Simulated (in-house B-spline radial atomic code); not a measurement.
# Fr²⁶⁺: excited configurations

Aim: the energies of several excited configurations of Fr²⁶⁺ above a reference configuration, each from its own self-consistent run.

Method: Dirac-Hartree-Fock, average of configuration, Fermi nucleus, basis-set limit. Code: in-house B-spline radial atomic code version 1.

### Step 1. Starting point

```
element       : francium (Z = 87)
charge        : +26
electrons     : 61
configuration : [Kr] 4d10 4f14 5s1
Hamiltonian   : Dirac-Coulomb
nucleus       : Fermi, rms radius 5.695 fm
```

Outer shells as boxes (Hund's rule):

[Kr] 4d10 4f14 5s1
```
[Kr] core
4d [↑↓][↑↓][↑↓][↑↓][↑↓]
4f [↑↓][↑↓][↑↓][↑↓][↑↓][↑↓][↑↓]
5s [↑ ]
```

The boxes draw the filling by Hund's rule, which heavy ions in jj coupling don't follow; these runs average over all states of the configuration.

Settings of the run:

```ini
Z = 87
electrons = 61.0
configuration = [Kr] 4d10 4f14 5s1
hamiltonian = dirac
method = hf
spin_polarised = False
nucleus = fermi
rms_radius = 5.6951
mass_number = 223
atomic_mass = 223.019734241
speed_of_light = 137.035999084
```

This reference run was done before. Its total energy is -24022.593882 hartree, and its levels are (the highest eight at most):

| orbital | occupation | energy (eV) | <r> (bohr) |
| --- | --- | --- | --- |
| 4s1/2 | 2 | -1838.18 | 0.3480 |
| 4p1/2 | 2 | -1690.37 | 0.3474 |
| 4p3/2 | 4 | -1515.77 | 0.3794 |
| 4d3/2 | 4 | -1277.68 | 0.3771 |
| 4d5/2 | 6 | -1244.49 | 0.3871 |
| 4f5/2 | 6 | -932.68 | 0.3764 |
| 4f7/2 | 8 | -924.45 | 0.3812 |
| 5s1/2 | 1 | -825.46 | 0.6849 |

### Step 2. Configuration [Kr] 4d9 4f14 5s1 7d1

Settings: those of step 1 with these lines changed.

```diff
@@ -2,3 +2,3 @@
 electrons = 61.0
-configuration = [Kr] 4d10 4f14 5s1
+configuration = [Kr] 4d9 4f14 5s1 7d1
 hamiltonian = dirac
```

Main fields of the result record, rounded:

```text
status: converged
iterations: 9
energy [hartree]: {"total": -23986.5188207, "kinetic": 28584.3584597, "nuclear": -59571.9362669, "coulomb": 7393.53531394, "exact_exchange": -392.47632745}
breit [hartree]: {"gaunt": 33.96672, "retardation": -3.580326, "frequency_dependence": -0.7547053}
qed [hartree]: {"self_energy": 26.69459, "uehling": -6.133922, "wichmann_kroll": 0.305309}
recoil [hartree]: 0.03467343
total_with_corrections [hartree]: -23935.9864772
orbitals [hartree, bohr; first row names the columns]:
  - ["name", "occ", "eps", "<r>"]
  - ["1s1/2", 2.0, -3770.5054, 0.014801]
  - ["2s1/2", 2.0, -717.97092, 0.06143]
  - ["2p1/2", 2.0, -691.07611, 0.050156]
  - ["2p3/2", 4.0, -583.92245, 0.059662]
  - ["3s1/2", 2.0, -199.77324, 0.15939]
  - ["3p1/2", 2.0, -187.64354, 0.15036]
  - ["3p3/2", 4.0, -162.97008, 0.16741]
  - ["3d3/2", 4.0, -143.62313, 0.1452]
  - ["3d5/2", 6.0, -138.51322, 0.15034]
  - ["4s1/2", 2.0, -68.921053, 0.34693]
  - ["4p1/2", 2.0, -63.461353, 0.34614]
  - ["4p3/2", 4.0, -56.991926, 0.37778]
  - ["4d3/2", 3.6, -48.324292, 0.37467]
  - ["4d5/2", 5.4, -47.091193, 0.38445]
  - ["4f5/2", 6.0, -35.618113, 0.37228]
  - ["4f7/2", 8.0, -35.310202, 0.37696]
  - ["5s1/2", 1.0, -31.198597, 0.67748]
  - ["7d3/2", 0.4, -10.055103, 1.9207]
  - ["7d5/2", 0.6, -9.9601281, 1.9399]
sum_r [bohr^k]: {"-1": 684.8291, "1": 17.44454, "2": 10.19003}
energy_minus_base [hartree]: 36.0750612
energy_minus_base_with_corrections [hartree]: 36.0408324
```

It took 1.6 s on 1 thread, shared host.

energy_minus_base is the energy less that of the reference run.

### Step 3. Run with [Kr] 4d10 4f13 5s1 9f1

Settings: those of step 2 with these lines changed.

```diff
@@ -2,3 +2,3 @@
 electrons = 61.0
-configuration = [Kr] 4d9 4f14 5s1 7d1
+configuration = [Kr] 4d10 4f13 5s1 9f1
 hamiltonian = dirac
```

Results of the run:

```text
status: converged
iterations: 9
energy [hartree]: {"total": -23993.7628177, "kinetic": 28592.8424428, "nuclear": -59572.0788967, "coulomb": 7378.81056432, "exact_exchange": -393.336928062}
breit [hartree]: {"gaunt": 34.00471, "retardation": -3.586307, "frequency_dependence": -0.7548478}
qed [hartree]: {"self_energy": 26.6948, "uehling": -6.133679, "wichmann_kroll": 0.305297}
recoil [hartree]: 0.03466906
total_with_corrections [hartree]: -23943.1981757
orbitals [hartree, bohr; first row names the columns]:
  - ["name", "occ", "eps", "<r>"]
  - ["1s1/2", 2.0, -3770.4986, 0.014801]
  - ["2s1/2", 2.0, -718.04875, 0.061437]
  - ["2p1/2", 2.0, -691.12978, 0.050162]
  - ["2p3/2", 4.0, -584.00016, 0.059672]
  - ["3s1/2", 2.0, -200.063, 0.15942]
  - ["3p1/2", 2.0, -187.91781, 0.1504]
  - ["3p3/2", 4.0, -163.25991, 0.16745]
  - ["3d3/2", 4.0, -143.88751, 0.14508]
  - ["3d5/2", 6.0, -138.78472, 0.15021]
  - ["4s1/2", 2.0, -69.263047, 0.34683]
  - ["4p1/2", 2.0, -63.822104, 0.34604]
  - ["4p3/2", 4.0, -57.343507, 0.37759]
  - ["4d3/2", 4.0, -48.576396, 0.37472]
  - ["4d5/2", 6.0, -47.339723, 0.38452]
  - ["4f5/2", 5.5714, -35.962731, 0.37179]
  - ["4f7/2", 7.4286, -35.6536, 0.37646]
  - ["5s1/2", 1.0, -31.457342, 0.67707]
  - ["9f5/2", 0.42857, -5.116293, 3.7409]
  - ["9f7/2", 0.57143, -5.1052305, 3.7495]
sum_r [bohr^k]: {"-1": 684.8308, "1": 19.25547, "2": 21.77264}
energy_minus_base [hartree]: 28.8310643
energy_minus_base_with_corrections [hartree]: 28.8291338
```

It took 4.9 s on 1 thread, shared host.

Radial density 4πr²n(r) and radial functions P(r) = rR(r):

| r (bohr) | 4πr²n | 4f7/2 | 5s1/2 | 9f7/2 |
| --- | --- | --- | --- | --- |
| 0.00187 | 38.72 | 0.0000 | 0.1994 | 0.0000 |
| 0.00298 | 65.66 | 0.0000 | 0.2521 | 0.0000 |
| 0.00475 | 99.34 | 0.0000 | 0.2914 | 0.0000 |
| 0.00758 | 126.4 | 0.0001 | 0.2824 | 0.0000 |
| 0.0121 | 127.9 | 0.0005 | 0.1705 | 0.0001 |
| 0.0192 | 114.9 | 0.0026 | -0.0780 | 0.0006 |
| 0.0307 | 138.9 | 0.0134 | -0.3807 | 0.0033 |
| 0.0489 | 164.4 | 0.0597 | -0.3897 | 0.0146 |
| 0.0779 | 131.8 | 0.2230 | 0.1917 | 0.0537 |
| 0.124 | 157.1 | 0.6463 | 0.6320 | 0.1485 |
| 0.198 | 102.3 | 1.3287 | -0.3037 | 0.2607 |
| 0.315 | 105.7 | 1.7081 | -0.8015 | 0.1562 |
| 0.503 | 47.97 | 1.1927 | 0.9498 | -0.2608 |
| 0.801 | 4.249 | 0.3506 | 1.2949 | -0.0616 |
| 1.28 | 0.1132 | 0.0245 | 0.2194 | 0.2410 |
| 2.03 | 0.06408 | 0.0002 | 0.0035 | -0.2569 |
| 3.24 | 0.007537 | 0.0000 | 0.0000 | 0.0913 |
| 5.17 | 0.1984 | 0.0000 | 0.0000 | -0.4474 |
| 8.23 | 8.772e-06 | 0.0000 | 0.0000 | -0.0030 |
| 13.1 | 1.985e-07 | 0.0000 | 0.0000 | 0.0004 |

On the record's full grid the radial density has clear maxima near r = 0.0096, 0.049, 0.12, 0.32, 2.6, 4.1 bohr.

### Step 4. Configuration [Kr] 4d9 4f14 5s1 5f1

Settings: those of step 3 with these lines changed.

```diff
@@ -2,3 +2,3 @@
 electrons = 61.0
-configuration = [Kr] 4d10 4f13 5s1 9f1
+configuration = [Kr] 4d9 4f14 5s1 5f1
 hamiltonian = dirac
```

Results of the run:

```text
status: converged
iterations: 9
energy [hartree]: {"total": -23995.2368123, "kinetic": 28592.7447347, "nuclear": -59626.3593244, "coulomb": 7431.09065555, "exact_exchange": -392.712878125}
breit [hartree]: {"gaunt": 33.96505, "retardation": -3.580201, "frequency_dependence": -0.7546271}
qed [hartree]: {"self_energy": 26.69377, "uehling": -6.133801, "wichmann_kroll": 0.305303}
recoil [hartree]: 0.03467878
total_with_corrections [hartree]: -23944.7066415
orbitals [hartree, bohr; first row names the columns]:
  - ["name", "occ", "eps", "<r>"]
  - ["1s1/2", 2.0, -3769.8768, 0.014801]
  - ["2s1/2", 2.0, -717.32689, 0.061429]
  - ["2p1/2", 2.0, -690.43603, 0.050155]
  - ["2p3/2", 4.0, -583.27879, 0.059661]
  - ["3s1/2", 2.0, -199.11568, 0.15939]
  - ["3p1/2", 2.0, -186.9868, 0.15036]
  - ["3p3/2", 4.0, -162.31534, 0.16742]
  - ["3d3/2", 4.0, -142.96806, 0.14521]
  - ["3d5/2", 6.0, -137.85815, 0.15035]
  - ["4s1/2", 2.0, -68.310161, 0.34709]
  - ["4p1/2", 2.0, -62.850833, 0.34634]
  - ["4p3/2", 4.0, -56.39068, 0.37804]
  - ["4d3/2", 3.6, -47.722236, 0.37506]
  - ["4d5/2", 5.4, -46.491746, 0.38488]
  - ["4f5/2", 6.0, -35.01888, 0.37297]
  - ["4f7/2", 8.0, -34.712268, 0.37768]
  - ["5s1/2", 1.0, -30.702396, 0.67987]
  - ["5f5/2", 0.42857, -18.769926, 0.86499]
  - ["5f7/2", 0.57143, -18.687967, 0.86959]
sum_r [bohr^k]: {"-1": 685.4547, "1": 16.39787, "2": 6.882079}
energy_minus_base [hartree]: 27.3570696
energy_minus_base_with_corrections [hartree]: 27.3206681
```

Run time: 1.6 s. Hardware: 1 thread, shared host.

### Step 5. [Kr] 4d10 4f13 5s1 6p1

Settings: those of step 4 with these lines changed.

```diff
@@ -2,3 +2,3 @@
 electrons = 61.0
-configuration = [Kr] 4d9 4f14 5s1 5f1
+configuration = [Kr] 4d10 4f13 5s1 6p1
 hamiltonian = dirac
```

Results of the run:

```text
status: converged
iterations: 9
energy [hartree]: {"total": -24005.154221, "kinetic": 28605.4249375, "nuclear": -59632.0471298, "coulomb": 7414.97240311, "exact_exchange": -393.50443188}
breit [hartree]: {"gaunt": 34.02063, "retardation": -3.588803, "frequency_dependence": -0.7554794}
qed [hartree]: {"self_energy": 26.69622, "uehling": -6.133735, "wichmann_kroll": 0.3053021}
recoil [hartree]: 0.03468388
total_with_corrections [hartree]: -23954.5754033
orbitals [hartree, bohr; first row names the columns]:
  - ["name", "occ", "eps", "<r>"]
  - ["1s1/2", 2.0, -3769.8194, 0.014802]
  - ["2s1/2", 2.0, -717.40617, 0.061438]
  - ["2p1/2", 2.0, -690.48168, 0.050163]
  - ["2p3/2", 4.0, -583.35786, 0.059673]
  - ["3s1/2", 2.0, -199.45344, 0.15943]
  - ["3p1/2", 2.0, -187.30747, 0.1504]
  - ["3p3/2", 4.0, -162.6526, 0.16746]
  - ["3d3/2", 4.0, -143.27309, 0.14509]
  - ["3d5/2", 6.0, -138.17144, 0.15022]
  - ["4s1/2", 2.0, -68.682042, 0.3469]
  - ["4p1/2", 2.0, -63.242245, 0.3461]
  - ["4p3/2", 4.0, -56.767842, 0.3777]
  - ["4d3/2", 4.0, -47.996615, 0.37491]
  - ["4d5/2", 6.0, -46.761302, 0.38474]
  - ["4f5/2", 5.5714, -35.381687, 0.37216]
  - ["4f7/2", 7.4286, -35.073092, 0.37685]
  - ["5s1/2", 1.0, -30.940379, 0.67789]
  - ["6p1/2", 0.33333, -17.063072, 1.1696]
  - ["6p3/2", 0.66667, -16.222974, 1.2314]
sum_r [bohr^k]: {"-1": 685.5201, "1": 16.72911, "2": 7.648433}
energy_minus_base [hartree]: 17.4396609
energy_minus_base_with_corrections [hartree]: 17.4519063
```

Wall time 1.6 s (1 thread, shared host).

### Step 6. Run with [Kr] 4d9 4f14 5s1 9f1

Settings: those of step 5 with these lines changed.

```diff
@@ -2,3 +2,3 @@
 electrons = 61.0
-configuration = [Kr] 4d10 4f13 5s1 6p1
+configuration = [Kr] 4d9 4f14 5s1 9f1
 hamiltonian = dirac
```

Results of the run:

```text
status: converged
iterations: 9
energy [hartree]: {"total": -23981.6309135, "kinetic": 28579.3895696, "nuclear": -59544.9972983, "coulomb": 7376.40299406, "exact_exchange": -392.42617883}
breit [hartree]: {"gaunt": 33.9631, "retardation": -3.579693, "frequency_dependence": -0.754709}
qed [hartree]: {"self_energy": 26.69471, "uehling": -6.133968, "wichmann_kroll": 0.3053112}
recoil [hartree]: 0.03466633
total_with_corrections [hartree]: -23931.101497
orbitals [hartree, bohr; first row names the columns]:
  - ["name", "occ", "eps", "<r>"]
  - ["1s1/2", 2.0, -3770.8161, 0.014801]
  - ["2s1/2", 2.0, -718.27592, 0.061429]
  - ["2p1/2", 2.0, -691.38284, 0.050155]
  - ["2p3/2", 4.0, -584.22746, 0.059662]
  - ["3s1/2", 2.0, -200.06215, 0.15938]
  - ["3p1/2", 2.0, -187.93366, 0.15035]
  - ["3p3/2", 4.0, -163.25845, 0.1674]
  - ["3d3/2", 4.0, -143.91394, 0.14519]
  - ["3d5/2", 6.0, -138.80337, 0.15033]
  - ["4s1/2", 2.0, -69.198348, 0.3469]
  - ["4p1/2", 2.0, -63.738487, 0.34611]
  - ["4p3/2", 4.0, -57.267598, 0.37773]
  - ["4d3/2", 3.6, -48.59925, 0.37461]
  - ["4d5/2", 5.4, -47.365624, 0.38439]
  - ["4f5/2", 6.0, -35.894198, 0.37214]
  - ["4f7/2", 8.0, -35.586057, 0.37682]
  - ["5s1/2", 1.0, -31.453827, 0.67715]
  - ["9f5/2", 0.42857, -5.1161718, 3.7411]
  - ["9f7/2", 0.57143, -5.1050782, 3.7497]
sum_r [bohr^k]: {"-1": 684.5195, "1": 19.25503, "2": 21.7756}
energy_minus_base [hartree]: 40.9629685
energy_minus_base_with_corrections [hartree]: 40.9258126
```

It took 4.9 s on 1 thread, shared host.

### Step 7. All configurations in order

| net move | configuration | energy above the reference (eV) | with Breit, QED, recoil (eV) | largest <r> (bohr) |
| --- | --- | --- | --- | --- |
| 4f → 6p | [Kr] 4d10 4f13 5s1 6p1 | 474.56 | 474.89 | 1.23 |
| 4d → 5f | [Kr] 4d9 4f14 5s1 5f1 | 744.42 | 743.43 | 0.870 |
| 4f → 9f | [Kr] 4d10 4f13 5s1 9f1 | 784.53 | 784.48 | 3.75 |
| 4d → 7d | [Kr] 4d9 4f14 5s1 7d1 | 981.65 | 980.72 | 1.94 |
| 4d → 9f | [Kr] 4d9 4f14 5s1 9f1 | 1114.66 | 1113.65 | 3.75 |

Quantum defects of the promoted electron, δ = n − ζ/√(−2ε) with ζ = 27 and ε its orbital energy in hartree:

| promotion | δ |
| --- | --- |
| 4f → 6p | 1.300 |
| 4f → 9f | 0.554 |
| 4d → 7d | 0.962 |
| 4d → 9f | 0.554 |

**Reading.** At the bottom stands 4f → 6p (474.56 eV), at the top 4d → 9f (1114.66 eV). Koopmans' estimate of the ionisation threshold is 825.46 eV; 2 configurations exceed it by over 2 % and could autoionise. Two partly filled shells share a symmetry and can mix in the average, which may lower the energy, for: 4f → 9f; 4d → 7d. These are averages over configurations, without correlation, not spectroscopic levels.
